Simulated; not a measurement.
# SF6: one candidate structure

Where does SF6 go from the start given, structure listed in a database for this formula (Im-3m, No. 229)?

Method: DFT PBE, scalar-relativistic, plane waves, PAW.

1 further run of the same task is left out (set aside as unsound or not needed).

### 1 Starting point

Symmetry: Im-3m, No. 229, cubic system. Conventional cell: a = 5.747 Å, b = 5.747 Å, c = 5.747 Å, α = 90.00°, β = 90.00°, γ = 90.00°. S (site symmetry m-3m) is surrounded by 6 F at 1.58 Å. F (site symmetry 4mm) has 1 S at 1.58 Å as nearest neighbours.

As a file:

```cif
data_structure
_symmetry_space_group_name_H-M 'Im-3m'
_symmetry_Int_Tables_number 229
_cell_length_a 5.7470
_cell_length_b 5.7470
_cell_length_c 5.7470
_cell_angle_alpha 90.000
_cell_angle_beta 90.000
_cell_angle_gamma 90.000
_cell_volume 189.81
loop_
_atom_site_label
_atom_site_type_symbol
_atom_site_symmetry_multiplicity
_atom_site_Wyckoff_symbol
_atom_site_fract_x
_atom_site_fract_y
_atom_site_fract_z
_atom_site_occupancy
S1 S 2 a 0.00000 0.00000 0.00000 1
F1 F 12 e 0.00000 0.00000 0.72563 1
```

### 2 Probe: one point at the start

input.yaml reads:

```yaml
crystal:
  lattice:
    - [-2.8735047362, 2.8735047362, 2.8735047362]
    - [2.8735047362, -2.8735047362, 2.8735047362]
    - [2.8735047362, 2.8735047362, -2.8735047362]
  atoms:
    - { symbol: S, position: [0.0, 0.0, 0.0] }
    - { symbol: F, position: [0.72562721, 0.72562721, 0.0] }
    - { symbol: F, position: [0.27437279, 0.27437279, 0.0] }
    - { symbol: F, position: [0.0, 0.27437279, 0.27437279] }
    - { symbol: F, position: [0.0, 0.72562721, 0.72562721] }
    - { symbol: F, position: [0.72562721, 0.0, 0.72562721] }
    - { symbol: F, position: [0.27437279, 0.0, 0.27437279] }
basis:
  ecutwfc: 420
kpoints:
  mp_grid: { grid: [4, 4, 4] }
hamiltonian:
  xc: pbe
scf:
  occupations: { method: gaussian, width: 0.1 }
  lower_state_search: "off"
output:
  forces: true
  stress: true
  eigenvalues: true
```

Started as:

```
dft run input.yaml --threads 1 --pin off --max-ram 2560MiB --backend cpu --events-out ev --progress --plain --runs-dir out
```

Standard output, cut to the lines that bear on the results:

```text
Warning: RAYON_NUM_THREADS=1 ignored (pool sized by the plan → 1); use --threads N
[...]
Pseudopotentials: kind: paw
Pseudopotential: S, paw, valence charge 6, recommended cutoff 420 eV (normal), S.paw
Pseudopotential: F, paw, valence charge 7, recommended cutoff 420 eV (normal), F.paw
Functional definition: PBE
[...]
Crystal: 7 atoms, lattice volume = 94.906 Å³
Basis set: ecut = 420 eV, 1865 PW (Γ), exchange–correlation on 72×72×72 points (8 copies of the dense FFT grid, shifted against one another)
Bands: 31, of which v1, the nominal top of the filled ones, is band 24 counted from 1 (23 counted from 0)
Symmetry: 48 space group operations
Space group: Im-3m (ITA 229), of the structure as read, at distance tolerance 4.6e-5 Å
[...]
SCF converged after 6 iterations
Free energy (F): -5747.737534 eV
[...]
E sigma→0 (E₀):  -5747.737534 eV
Fermi energy:    1.401997 eV
[...]
--- Forces (eV/Å), atoms counted from 1 ---
  atom   1  S     -0.00000000     0.00000000     0.00000000
  atom   2  F      0.00000000     0.00000000    -0.52919508
  atom   3  F      0.00000000     0.00000000     0.52919508
  atom   4  F      0.52919508    -0.00000000     0.00000000
  atom   5  F     -0.52919508     0.00000000    -0.00000000
  atom   6  F     -0.00000000    -0.52919508    -0.00000000
  atom   7  F      0.00000000     0.52919508    -0.00000000
[...]
--- Stress (GPa, compression-positive) ---
        4.594661       0.000000      -0.000000
       -0.000000       4.594661       0.000000
       -0.000000      -0.000000       4.594661
  P = ⅓ Tr σ = 4.5947 GPa (45.947 kbar)
--- Band table (eV; the first three rows and the last of 8) ---
[...]
```

Wall time 1.9 s (1 thread of Intel Xeon Platinum 8259CL at 2.50GHz (Skylake/Cascade Lake), shared host); peak memory 0.35 GiB.

From the probe: pressure 4.6 GPa, largest force 0.53 eV/Å, gap on this mesh 6.33 eV. Stress or forces are large, so a loose relaxation on a coarse mesh comes first.

### 3 Coarse relaxation

Changes to input.yaml since step 2:

```diff
@@ -26 +26,6 @@
   eigenvalues: true
+relax:
+  adjacent_minimum: "off"
+  f_tol: 0.04
+  max_steps: 70
+  cell: { stress_tol: 0.4 }
```

Started as:

```
dft run input.yaml --threads 1 --pin off --max-ram 2560MiB --backend cpu --events-out ev --progress --plain --runs-dir out
```

Standard output:

```text
Warning: RAYON_NUM_THREADS=1 ignored (pool sized by the plan → 1); use --threads N
Engine: dft, x86_64-unknown-linux-gnu
[... 4 set-up lines as earlier in the session ...]
  parameter kappa = 0.804
  parameter beta = 0.06672455060314922
  exchange = pbe_x(kappa = kappa, mu = beta*pi^2/3)
  correlation = pbe_c(beta = beta)
Crystal: 7 atoms, lattice volume = 94.906 Å³
Basis set: ecut = 420 eV, 1865 PW (Γ), exchange–correlation on 72×72×72 points (8 copies of the dense FFT grid, shifted against one another)
Bands: 31, of which v1, the nominal top of the filled ones, is band 24 counted from 1 (23 counted from 0)
[... 2 set-up lines as earlier in the session ...]
k-points: 8 of 64
Non-local potential: S, projectors of the file, l = 0: 2, l = 1: 2, l = 2: 2
Non-local potential: F, projectors of the file, l = 0: 2, l = 1: 2, l = 2: 1
PAW form: soft (Blöchl's): semilocal exchange-correlation on the pseudo side does not see the compensation charge
PAW one-centre angular grid: S, 110 points (default); XC on 64 Gauss nodes
PAW one-centre angular grid: F, 110 points (default); XC on 64 Gauss nodes
Initial density: superposition of atomic densities (neutral atoms: chi_scale 0, normalization atom), corrected by the library's trained network
Initial wavefunctions: pseudopotential atomic-orbital guess
Functional: x = pbe(κ = 0.804, μ = 0.2195149727645171), c = pbe(β = 0.06672455060314922)
SCF iter   1: F=—  HF=-5747.733898 eV  |F-HF|=—  |Δ(HF+E_count)|=         —  Δρ=6.83e-3  dr2=9.59e-3  ethr=1.77e-3  ⟨swp⟩=7.2  Hψ=1316  notcnv=0  defer=8
preconditioner: auto → Resta (q_TF=auto, 2.435 Å⁻¹)  ε∞=2.8  [insulator: Δε(μ)=6.374 eV  Ē_g=19.827 eV  σ=0.100 eV  W_gap=1.00  n_scr=18 (ndim 8)  ℏωp=26.4 eV  f_vac=0.318  D(μ)=0.00/eV (n_scr^D=0)  ε∞_Penn≈2.8]
SCF iter   2: F=—  HF=-5747.733999 eV  |F-HF|=—  |Δ(HF+E_count)|=   1.02e-4  Δρ=3.42e-3  dr2=2.44e-3  ethr=2.00e-5  ⟨swp⟩=2.0  Hψ=325  notcnv=0  defer=9
SCF iter   3: F=—  HF=-5747.737540 eV  |F-HF|=—  |Δ(HF+E_count)|=   3.54e-3  Δρ=3.95e-4  dr2=1.10e-4  ethr=5.08e-6  ⟨swp⟩=3.0  Hψ=387  notcnv=0  defer=9
SCF iter   4: F=—  HF=-5747.737520 eV  |F-HF|=—  |Δ(HF+E_count)|=   2.08e-5  Δρ=1.30e-4  dr2=1.29e-5  ethr=2.29e-7  ⟨swp⟩=2.0  Hψ=364  notcnv=0  defer=9
SCF iter   5: F=—  HF=-5747.737533 eV  |F-HF|=—  |Δ(HF+E_count)|=   1.37e-5  Δρ=3.41e-5  dr2=1.24e-6  ethr=2.69e-8  ⟨swp⟩=3.0  Hψ=461  notcnv=0  defer=9
SCF iter   6: F=-5747.737534 eV  HF=-5747.737534 eV  |F-HF|=2.67e-8  |Δ(HF+E_count)|=   5.10e-7  Δρ=5.90e-6  dr2=2.82e-8  ethr=2.08e-10  ⟨swp⟩=7.8  Hψ=1254  notcnv=0
SCF 1 converged in 6 iterations: F = -5747.737534 eV  dr2 = 2.82e-8
relax step   1: F+E_penalty+E_count = -5747.73753399 eV  Δ(F+E_penalty+E_count) = +0.000e0 eV  max|allowed force component| = 5.292e-1 eV/Å  Δτ_max = 0.0000 Å  P = +4.595 GPa  Ω = 94.906 Å³  (6 SCF iters, dr2 threshold 1.00e-7 eV, accepted)
Crystal: 7 atoms, lattice volume = 103.211 Å³
Basis set: ecut = 420 eV, 1985 PW (Γ), exchange–correlation on 72×72×72 points (8 copies of the dense FFT grid, shifted against one another)
Initial density: handed on by an earlier stage of this run
Initial wavefunctions: those handed on with the density
iter 1 solved again at ethr=1.79e-4 eV; its pass at ethr=3.10e-3 eV (dr2=8.59e-2 eV) is discarded
SCF iter   1: F=—  HF=-5747.758036 eV  |F-HF|=—  |Δ(HF+E_count)|=         —  Δρ=2.07e-2  dr2=8.52e-2  ethr=1.79e-4  ⟨swp⟩=2.0  Hψ=1232  notcnv=0
preconditioner: auto → Resta (q_TF=auto, 2.401 Å⁻¹)  ε∞=2.7  [insulator: Δε(μ)=6.196 eV  Ē_g=19.446 eV  σ=0.100 eV  W_gap=1.00  n_scr=18 (ndim 8)  ℏωp=25.3 eV  f_vac=0.372  D(μ)=0.00/eV (n_scr^D=0)  ε∞_Penn≈2.7]
SCF iter   2: F=—  HF=-5747.746749 eV  |F-HF|=—  |Δ(HF+E_count)|=   1.13e-2  Δρ=9.47e-3  dr2=1.17e-2  ethr=1.78e-4  ⟨swp⟩=2.0  Hψ=382  notcnv=0
SCF iter   3: F=—  HF=-5747.748705 eV  |F-HF|=—  |Δ(HF+E_count)|=   1.96e-3  Δρ=2.35e-3  dr2=1.36e-3  ethr=2.43e-5  ⟨swp⟩=2.0  Hψ=431  notcnv=0
SCF iter   4: F=—  HF=-5747.748911 eV  |F-HF|=—  |Δ(HF+E_count)|=   2.06e-4  Δρ=4.70e-4  dr2=7.00e-5  ethr=2.82e-6  ⟨swp⟩=2.9  Hψ=461  notcnv=0
SCF iter   5: F=—  HF=-5747.748882 eV  |F-HF|=—  |Δ(HF+E_count)|=   2.91e-5  Δρ=5.19e-5  dr2=1.30e-6  ethr=1.46e-7  ⟨swp⟩=2.0  Hψ=382  notcnv=0
SCF iter   6: F=-5747.748884 eV  HF=-5747.748884 eV  |F-HF|=9.45e-8  |Δ(HF+E_count)|=   1.94e-6  Δρ=9.07e-6  dr2=4.99e-8  ethr=1.46e-9  ⟨swp⟩=6.9  Hψ=1114  notcnv=0
SCF 2 converged in 6 iterations: F = -5747.748884 eV  dr2 = 4.99e-8
relax step   2: F+E_penalty+E_count = -5747.74888383 eV  Δ(F+E_penalty+E_count) = -1.135e-2 eV  max|allowed force component| = 4.217e-1 eV/Å  Δτ_max = 0.0389 Å  P = +1.695 GPa  Ω = 103.211 Å³  energy of the carried Pulay correction = -3.800e-2 eV  (6 SCF iters, dr2 threshold 7.00e-7 eV, accepted)
Crystal: 7 atoms, lattice volume = 102.217 Å³
iter 1 solved again at ethr=8.26e-6 eV; its pass at ethr=3.10e-3 eV (dr2=3.96e-3 eV) is discarded
SCF iter   1: F=—  HF=-5747.764927 eV  |F-HF|=—  |Δ(HF+E_count)|=         —  Δρ=5.20e-3  dr2=4.32e-3  ethr=8.26e-6  ⟨swp⟩=2.4  Hψ=1175  notcnv=0
preconditioner: auto → Resta (q_TF=auto, 2.405 Å⁻¹)  ε∞=2.7  [insulator: Δε(μ)=6.140 eV  Ē_g=19.425 eV  σ=0.100 eV  W_gap=1.00  n_scr=18 (ndim 8)  ℏωp=25.4 eV  f_vac=0.358  D(μ)=0.00/eV (n_scr^D=0)  ε∞_Penn≈2.7]
SCF iter   2: F=—  HF=-5747.764423 eV  |F-HF|=—  |Δ(HF+E_count)|=   5.03e-4  Δρ=2.36e-3  dr2=6.74e-4  ethr=8.26e-6  ⟨swp⟩=2.0  Hψ=378  notcnv=0
SCF iter   3: F=—  HF=-5747.764512 eV  |F-HF|=—  |Δ(HF+E_count)|=   8.86e-5  Δρ=2.96e-4  dr2=1.30e-5  ethr=1.40e-6  ⟨swp⟩=2.9  Hψ=449  notcnv=0
SCF iter   4: F=-5747.764521 eV  HF=-5747.764521 eV  |F-HF|=2.05e-7  |Δ(HF+E_count)|=   9.05e-6  Δρ=2.51e-5  dr2=4.39e-7  ethr=1.46e-9  ⟨swp⟩=4.2  Hψ=1197  notcnv=0
SCF 3 converged in 4 iterations: F = -5747.764521 eV  dr2 = 4.39e-7
relax step   3: F+E_penalty+E_count = -5747.76452084 eV  Δ(F+E_penalty+E_count) = -1.564e-2 eV  max|allowed force component| = 2.257e-1 eV/Å  Δτ_max = 0.0099 Å  P = +1.040 GPa  Ω = 102.217 Å³  energy of the carried Pulay correction = -3.362e-2 eV  (4 SCF iters, dr2 threshold 7.00e-7 eV, accepted)
[... 9 lines left out ...]
relax step   4: F+E_penalty+E_count = -5747.76921827 eV  Δ(F+E_penalty+E_count) = -4.697e-3 eV  max|allowed force component| = 7.539e-3 eV/Å  Δτ_max = 0.0064 Å  P = +0.025 GPa  Ω = 102.108 Å³  energy of the carried Pulay correction = -3.314e-2 eV  (5 SCF iters, dr2 threshold 7.00e-7 eV, accepted)
[... 9 lines left out ...]
relax step   5: F+E_penalty+E_count = -5747.82268062 eV  Δ(F+E_penalty+E_count) = -5.346e-2 eV  max|allowed force component| = 1.183e-2 eV/Å  Δτ_max = 0.0000 Å  P = +1.018 GPa  Ω = 102.108 Å³  stress off target by 1.02e0 GPa  SCF on the basis re-selected at this cell (its energy is not comparable with the rows above)  (5 SCF iters)
[... 11 lines left out ...]
relax step   6: F+E_penalty+E_count = -5747.82079892 eV  Δ(F+E_penalty+E_count) = +1.882e-3 eV  max|allowed force component| = 2.561e-3 eV/Å  Δτ_max = 0.0171 Å  P = +0.545 GPa  Ω = 105.723 Å³  energy of the carried Pulay correction = -1.866e-2 eV  (5 SCF iters, dr2 threshold 7.00e-7 eV, accepted)
[... 10 lines left out ...]
relax step   7: F+E_penalty+E_count = -5747.79495453 eV  Δ(F+E_penalty+E_count) = +2.584e-2 eV  max|allowed force component| = 1.252e-2 eV/Å  Δτ_max = 0.0226 Å  P = +0.076 GPa  Ω = 110.590 Å³  energy of the carried Pulay correction = -5.279e-2 eV  (5 SCF iters, dr2 threshold 7.00e-7 eV, accepted)
[... 9 lines left out ...]
relax step   8: F+E_penalty+E_count = -5747.85504481 eV  Δ(F+E_penalty+E_count) = -6.009e-2 eV  max|allowed force component| = 1.682e-2 eV/Å  Δτ_max = 0.0000 Å  P = +0.447 GPa  Ω = 110.590 Å³  stress off target by 4.47e-1 GPa  SCF on the basis re-selected at this cell (its energy is not comparable with the rows above)  (6 SCF iters)
[... 11 lines left out ...]
relax step   9: F+E_penalty+E_count = -5747.84264977 eV  Δ(F+E_penalty+E_count) = +1.240e-2 eV  max|allowed force component| = 1.057e-2 eV/Å  Δτ_max = 0.0161 Å  P = +0.192 GPa  Ω = 114.297 Å³  energy of the carried Pulay correction = -1.834e-2 eV  (5 SCF iters, dr2 threshold 5.00e-7 eV, accepted)
iter 1 solved again at ethr=2.03e-7 eV; its pass at ethr=3.10e-3 eV (dr2=9.77e-5 eV) is discarded
SCF iter   1: F=—  HF=-5747.861888 eV  |F-HF|=—  |Δ(HF+E_count)|=         —  Δρ=5.01e-4  dr2=3.71e-5  ethr=2.03e-7  ⟨swp⟩=3.0  Hψ=1848  notcnv=0
preconditioner: auto → Resta (q_TF=auto, 2.361 Å⁻¹)  ε∞=2.6  [insulator: Δε(μ)=6.017 eV  Ē_g=19.006 eV  σ=0.100 eV  W_gap=1.00  n_scr=18 (ndim 8)  ℏωp=24.1 eV  f_vac=0.408  D(μ)=0.00/eV (n_scr^D=0)  ε∞_Penn≈2.6]
SCF iter   2: F=—  HF=-5747.863512 eV  |F-HF|=—  |Δ(HF+E_count)|=   1.62e-3  Δρ=2.16e-4  dr2=7.90e-6  ethr=7.73e-8  ⟨swp⟩=2.0  Hψ=408  notcnv=0
SCF iter   3: F=—  HF=-5747.864115 eV  |F-HF|=—  |Δ(HF+E_count)|=   6.03e-4  Δρ=7.38e-5  dr2=9.27e-7  ethr=1.65e-8  ⟨swp⟩=2.0  Hψ=349  notcnv=0
SCF iter   4: F=—  HF=-5747.864175 eV  |F-HF|=—  |Δ(HF+E_count)|=   6.04e-5  Δρ=6.86e-6  dr2=2.50e-8  ethr=1.93e-9  ⟨swp⟩=2.4  Hψ=395  notcnv=0
SCF iter   5: F=-5747.864175 eV  HF=-5747.864175 eV  |F-HF|=7.10e-9  |Δ(HF+E_count)|=   1.92e-7  Δρ=1.05e-6  dr2=4.47e-10  ethr=9.33e-12  ⟨swp⟩=6.5  Hψ=1100  notcnv=0
SCF 10 converged in 5 iterations: F = -5747.864175 eV  dr2 = 4.47e-10
relax step  10: F+E_penalty+E_count = -5747.86417538 eV  Δ(F+E_penalty+E_count) = -2.153e-2 eV  max|allowed force component| = 1.253e-2 eV/Å  Δτ_max = 0.0000 Å  P = +0.284 GPa  Ω = 114.297 Å³  stress off target by 2.84e-1 GPa  SCF on the basis re-selected at this cell (its energy is not comparable with the rows above)  (5 SCF iters)
basis re-selected at this cell: Δ(F+E_penalty+E_count) = -2.153e-2 eV, ΔP = +0.093 GPa vs the last step (what re-selecting the basis moved, of the pressure what is left beyond the Pulay correction that the steps carried, after the strain that the cell walked since its last selection, with what the two solves' SCF thresholds leave and, on support functions, any second-order correction that the steps lacked; it is no measure of the basis error at this ecutwfc). This SCF's stress stands 2.84e-1 GPa from its target on what of the cell is left free (relax.cell.stress_tol is 4.00e-1 GPa) and its largest allowed force component is 1.25e-2 eV/Å (relax.f_tol is 4.00e-2 eV/Å): within both
SCF converged after 5 iterations
Free energy (F): -5747.864175 eV
Harris-Foulkes:  -5747.864175 eV  (|F-HF|=7.10e-9)
Internal energy: -5747.864175 eV  (E = F + TS)
E sigma→0 (E₀):  -5747.864175 eV
Fermi energy:    -0.249342 eV
--- Per-component energies (eV) ---
  E_band       = -527.432167
  E_kinetic    = 1354.273344
  E_local      = -5388.034441  (includes V_loc(G=0)·N_el)
  E_nonlocal   = 464.255111
  E_hartree    = 2071.052079
  E_xc         = -573.536512
  E_vxc        = -698.882509  (∫ρ·V_xc dr)
  E_paw        = -1802.864900  (= ΣΔE_a)
  E_vpaw       = -401.160403  (= ΣTr[D̂ρ^β])
  E_aug_tail   = 0.012496  (compensation charges beyond the density's cutoff)
  E_ewald      = -1873.021353
  E_smearing   = -0.000000  (= −TS)
  E_closure    = -0.000000  (closes the sum)
  Σ components = -5747.864175   (vs F -5747.864175, Δ=0.00e0)
--- Forces (eV/Å), atoms counted from 1 ---
  atom   1  S     -0.00000000    -0.00000000     0.00000000
  atom   2  F      0.00000000     0.00000000    -0.01252603
  atom   3  F      0.00000000    -0.00000000     0.01252603
  atom   4  F      0.01252603    -0.00000000     0.00000000
  atom   5  F     -0.01252603     0.00000000    -0.00000000
  atom   6  F     -0.00000000    -0.01252603     0.00000000
  atom   7  F      0.00000000     0.01252603    -0.00000000
  max |Σ_I F_I| component: 6.94e-18 eV/Å
--- Stress (GPa, compression-positive) ---
        0.284269       0.000000       0.000000
        0.000000       0.284269       0.000000
       -0.000000      -0.000000       0.284269
  P = ⅓ Tr σ = 0.2843 GPa (2.843 kbar)
--- Band table (eV; the first three rows and the last of 8) ---
  k-point 0: bands = ["-28.3454", "-25.2716", "-25.2716", "-25.2716", "-24.0707", "-24.0707", "-13.7970", "-9.5000", "-9.5000", "-9.5000", "-6.6382", "-6.6382", "-6.6382", "-6.4141", "-6.4141", "-4.4857", "-4.4857", "-4.4857", "-4.3590", "-4.3590", "-4.3590", "-3.2595", "-3.2595", "-3.2595", "2.7589", "6.8817", "8.4339", "8.4339", "8.4339", "12.2825", "12.2825"]
  k-point 1: bands = ["-28.3368", "-25.2918", "-25.2832", "-25.2727", "-24.0681", "-24.0546", "-13.7144", "-9.6225", "-9.6173", "-9.4965", "-6.6852", "-6.6496", "-6.5738", "-6.3617", "-6.2233", "-4.5526", "-4.4379", "-4.4033", "-4.3944", "-4.3864", "-4.3839", "-3.3041", "-3.2867", "-3.2847", "3.1114", "7.1298", "8.1076", "8.3295", "8.4545", "10.5152", "11.3523"]
  k-point 2: bands = ["-28.3280", "-25.3119", "-25.2945", "-25.2738", "-24.0656", "-24.0387", "-13.6280", "-9.7459", "-9.7249", "-9.4928", "-6.7294", "-6.6596", "-6.5062", "-6.3059", "-6.0360", "-4.7389", "-4.4508", "-4.4248", "-4.3797", "-4.3019", "-4.2878", "-3.3538", "-3.3182", "-3.3101", "3.4853", "7.3494", "7.7944", "8.4750", "8.5949", "9.1545", "10.9521"]
  k-point 7: bands = ["-28.3277", "-25.2760", "-25.2760", "-25.2760", "-24.0874", "-24.0874", "-13.6996", "-9.4936", "-9.4936", "-9.4936", "-6.5399", "-6.5399", "-6.5399", "-6.5015", "-6.5015", "-4.6708", "-4.6708", "-4.6708", "-4.2661", "-4.2661", "-4.2661", "-3.2930", "-3.2930", "-3.2930", "3.2406", "8.3790", "8.3790", "8.3790", "9.7113", "9.7113", "9.9651"]
--- Relaxed structure (7 steps of the walk, 7 accepted, 3 SCFs on fresh bases) ---
  F+E_penalty+E_count = -5747.86417538 eV   max|allowed force component| = 1.253e-2 eV/Å   (the final SCF, on the basis selected at the relaxed cell)
  cell:  # Å, volume = 114.2968 Å³
    - [-3.0572061264051933, 3.0572061264051933, 3.0572061264051933]
    - [3.0572061264051933, -3.0572061264051933, 3.0572061264051933]
    - [3.0572061264051933, 3.0572061264051933, -3.0572061264051933]
  atoms:
    - { symbol: S, position: [8.624229370610988e-20, -2.5872688111832963e-19, -3.449691748244395e-19] }
    - { symbol: F, position: [0.7392525460491761, 0.7392525460491761, -3.4496917482443917e-19] }
    - { symbol: F, position: [0.260747453950824, 0.260747453950824, -3.4496917482443936e-19] }
    - { symbol: F, position: [8.624229370610991e-20, 0.260747453950824, 0.260747453950824] }
    - { symbol: F, position: [8.624229370611038e-20, 0.7392525460491761, 0.7392525460491761] }
    - { symbol: F, position: [0.7392525460491761, -2.5872688111832925e-19, 0.7392525460491761] }
    - { symbol: F, position: [0.260747453950824, -2.587268811183295e-19, 0.260747453950824] }
```

It took 22 s on 1 thread of Intel Xeon Platinum 8259CL at 2.50GHz (Skylake/Cascade Lake), shared host; peak memory 0.4 GiB.

The steps of the relaxation:

```csv
step,E - E(step 1) (eV/cell),largest force component (eV/Å),pressure (GPa),volume (Å³)
1,0.0000,0.5292,4.59,94.91
2,-0.0113,0.4217,1.70,103.21
3,-0.0270,0.2257,1.04,102.22
4,-0.0317,0.0075,0.03,102.11
5,-0.0851,0.0118,1.02,102.11
6,-0.0833,0.0026,0.55,105.72
7,-0.0574,0.0125,0.08,110.59
8,-0.1175,0.0168,0.45,110.59
9,-0.1051,0.0106,0.19,114.30
10,-0.1266,0.0125,0.28,114.30
```

Step 1 is the start. Steps 5, 8, 10 each repeat the geometry before them on a plane-wave basis chosen anew, so the energy can jump there without any move. The walk judges its steps with a correction for the finite basis (Pulay term) that this column leaves out, so accepted steps can climb here and lower ones be refused.

Lengths and angles in the start's conventional setting:

|  | before | after | change |
| --- | --- | --- | --- |
| a (Å) | 5.747 | 6.114 | +6.4 % |
| b (Å) | 5.747 | 6.114 | +6.4 % |
| c (Å) | 5.747 | 6.114 | +6.4 % |
| volume (Å³/atom) | 13.56 | 16.33 | +20.4 % |
| shortest distance (Å) | 1.577 | 1.594 | +1.1 % |
| space group (0.01 Å) | Im-3m | Im-3m | same |

The end holds layers, chains or molecules that no bond joins, and this functional has no dispersion term, so the space between them comes out too large.

Forces and stress were held to the start's 48 operations: a distortion of lower symmetry was not tested.

(Part 1 of 4 ends here.)
